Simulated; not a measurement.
# AlH₅O₂Si: Born-Oppenheimer dynamics

What does AlH₅O₂Si do in its first 20 fs with a Langevin thermostat, with the temperature set to 1000 K?

The runs use an electronic-structure code, Gaussian basis; revPBE/def2-SVP with D4 dispersion.

## Step 1: Structure used throughout

The geometry comes from an earlier relaxation with PBE0-D4 in a triple-zeta def2 set; it is a stationary point, not always the lowest conformer.

SMILES `[OH][AlH][SiH2]O`, 9 atoms, charge 0, spin multiplicity 1.

Atoms are counted from 1 here; the program's logs count them from 0.

Bond lengths: O1–Al2 1.701 Å, O1–H5 0.956 Å, Al2–Si3 2.472 Å, Al2–H6 1.584 Å, Si3–O4 1.665 Å, Si3–H7 1.497 Å, Si3–H8 1.490 Å, O4–H9 0.958 Å. Angles: Al2–O1–H5 122.4°, O1–Al2–Si3 118.2°, O1–Al2–H6 115.4°, Si3–Al2–H6 126.4°, Al2–Si3–O4 112.2°, Al2–Si3–H7 111.7°, Al2–Si3–H8 111.2°, O4–Si3–H7 110.3°, O4–Si3–H8 104.8°, H7–Si3–H8 106.3°, Si3–O4–H9 116.9°.

## Step 2: Dynamics

The input, in.yaml:

```yaml
crystal:
  periodic: [false, false, false]
  atoms:
    - {symbol: O, position_ang: [-0.987553, 2.141968, -0.464557]}
    - {symbol: Al, position_ang: [-0.288009, 1.224152, 0.784859]}
    - {symbol: Si, position_ang: [0.361618, -1.110348, 0.295082]}
    - {symbol: O, position_ang: [0.223167, -1.474443, -1.324094]}
    - {symbol: H, position_ang: [-1.185240, 1.772150, -1.324010]}
    - {symbol: H, position_ang: [-0.113975, 1.979427, 2.166506]}
    - {symbol: H, position_ang: [1.745816, -1.412215, 0.779986]}
    - {symbol: H, position_ang: [-0.542561, -2.076083, 0.980226]}
    - {symbol: H, position_ang: [0.875237, -1.090908, -1.911297]}
basis:
  gaussian: {orbitals: def2-SVP}
hamiltonian: {xc: {name: revPBE}, dispersion: d4}
md: {timestep: 1 fs, n_steps: 20, ensemble: nvt_langevin, temperature: 1000, initial_velocities: maxwell_boltzmann, friction: 0.01, seed: 526}
```

Started as:

```sh
> dft run in.yaml --threads 2 --pin off --events-out ev --progress --plain --max-ram 4352MiB
```

Standard output, shortened:

```text
Functional definition: revPBE
  name "revPBE"
  cite "Zhang & Yang, Phys. Rev. Lett. 80, 890 (1998) doi:10.1103/PhysRevLett.80.890"
  cite "Perdew, Burke & Ernzerhof, Phys. Rev. Lett. 77, 3865 (1996) doi:10.1103/PhysRevLett.77.3865"
[...]
965 factors; their error is unknown
[...]
mean field -18639.54622897 eV, -684.9906895764 hartree, gradient 3.7e-5 eV, S^2 0.000000; 0 other end points of the search recorded, 0 dependent functions left out
[...]
reference -18639.54627859 eV, -684.9906913998 hartree; 24, 24 occupied and 65, 65 virtual orbitals, 965 factors
md step     0: t =     0.00 fs  T =   888.9 K  F+E_penalty+E_count = -18639.97160275 eV  E_kin = 1.034080 eV  (26 SCF iters)
[...]
md step     5: t =     5.00 fs  T =   744.4 K  F+E_penalty+E_count = -18639.61602749 eV  E_kin = 0.865971 eV  (29 SCF iters, 5 dispersion substeps)
[...]
md step    10: t =    10.00 fs  T =   536.8 K  F+E_penalty+E_count = -18639.27912668 eV  E_kin = 0.624512 eV  (29 SCF iters, 5 dispersion substeps)
[...]
md step    15: t =    15.00 fs  T =   576.0 K  F+E_penalty+E_count = -18639.31162801 eV  E_kin = 0.670066 eV  (29 SCF iters, 5 dispersion substeps)
[...]
md step    19: t =    19.00 fs  T =   956.0 K  F+E_penalty+E_count = -18639.42462920 eV  E_kin = 1.112124 eV  (29 SCF iters, 5 dispersion substeps)
[...]
md step    20: t =    20.00 fs  T =   965.9 K  F+E_penalty+E_count = -18639.41416621 eV  E_kin = 1.123612 eV  (29 SCF iters, 5 dispersion substeps)
Total energy: -18639.41421602 eV, -684.9858381900 hartree
Atom 0 at    -0.875870     2.215055    -0.499423 Å, force     0.803548    -0.263333     1.945207 eV/Å
Atom 1 at    -0.306436     1.138143     0.809401 Å, force     0.770499     1.106420    -0.684670 eV/Å
Atom 2 at     0.291190    -1.192117     0.400969 Å, force     1.105680    -0.131824    -1.992773 eV/Å
Atom 3 at     0.207681    -1.236901    -1.397530 Å, force     1.403412     0.827555     0.505445 eV/Å
Atom 4 at    -1.420911     1.807707    -1.156460 Å, force    -0.828943    -0.569611    -1.241392 eV/Å
Atom 5 at     0.520930     1.958708     1.901515 Å, force    -0.254512     0.176641     0.241406 eV/Å
Atom 6 at     1.816257    -1.695460     0.738525 Å, force    -1.483174     0.399028     0.119997 eV/Å
Atom 7 at    -0.823640    -2.060280     0.886575 Å, force     0.129373    -0.553365     0.026379 eV/Å
Atom 8 at     1.010366    -0.760206    -1.828717 Å, force    -1.645883    -0.991509     1.080403 eV/Å
Dipole moment:    -0.123377    -0.160697     0.021773 e Å
```

It took 29 s on 2 threads of Arm Neoverse V1, shared host.

## Step 3: The trajectory

Step by step, with energies from the first frame:

| time (fs) | T (K) | potential (meV) | Si3–H7 (Å) |
| --- | --- | --- | --- |
| 0.0 | 889 | 0.0 | 1.497 |
| 1.0 | 834 | 46.9 | 1.534 |
| 2.0 | 805 | 108.1 | 1.573 |
| 3.0 | 817 | 137.0 | 1.606 |
| 4.0 | 811 | 227.2 | 1.632 |
| 5.0 | 744 | 355.6 | 1.649 |
| 6.0 | 685 | 469.6 | 1.658 |
| 7.0 | 628 | 532.3 | 1.657 |
| 8.0 | 637 | 545.8 | 1.640 |
| 9.0 | 633 | 608.3 | 1.606 |
| 10.0 | 537 | 692.5 | 1.561 |
| 11.0 | 567 | 648.5 | 1.515 |
| 12.0 | 681 | 610.6 | 1.472 |
| 13.0 | 609 | 649.5 | 1.436 |
| 14.0 | 603 | 694.6 | 1.412 |
| 15.0 | 576 | 660.0 | 1.413 |
| 16.0 | 714 | 512.0 | 1.441 |
| 17.0 | 955 | 376.3 | 1.483 |
| 18.0 | 997 | 437.3 | 1.537 |
| 19.0 | 956 | 547.0 | 1.593 |
| 20.0 | 966 | 557.4 | 1.641 |

Positions (Å) and forces (eV/Å) at 20.0 fs:

```xyz
9

O    -0.876    2.215   -0.499    0.804   -0.263    1.945
Al   -0.306    1.138    0.809    0.770    1.106   -0.685
Si    0.291   -1.192    0.401    1.106   -0.132   -1.993
O     0.208   -1.237   -1.398    1.403    0.828    0.505
H    -1.421    1.808   -1.156   -0.829   -0.570   -1.241
H     0.521    1.959    1.902   -0.255    0.177    0.241
H     1.816   -1.695    0.739   -1.483    0.399    0.120
H    -0.824   -2.060    0.887    0.129   -0.553    0.026
H     1.010   -0.760   -1.829   -1.646   -0.992    1.080
```

## Step 4: Summary of results

```
                         quantity                          value
                           length             20 steps of 1.0 fs
temperature, first and last frame                     889, 966 K
         temperature, second half  mean 742 K, from 537 to 997 K
           swing of the potential                        695 meV
                  range of Si3–H7               1.412 to 1.658 Å
```

The temperature starts at 889 K and ranges from 537 to 997 K; in so small a system it swings widely. The first value differs from the one set because the log counts other degrees of freedom than the draw of velocities did. Si3–H7 swings most, by 0.25 Å; no bond breaks. A run of 20 fs gives no averages.
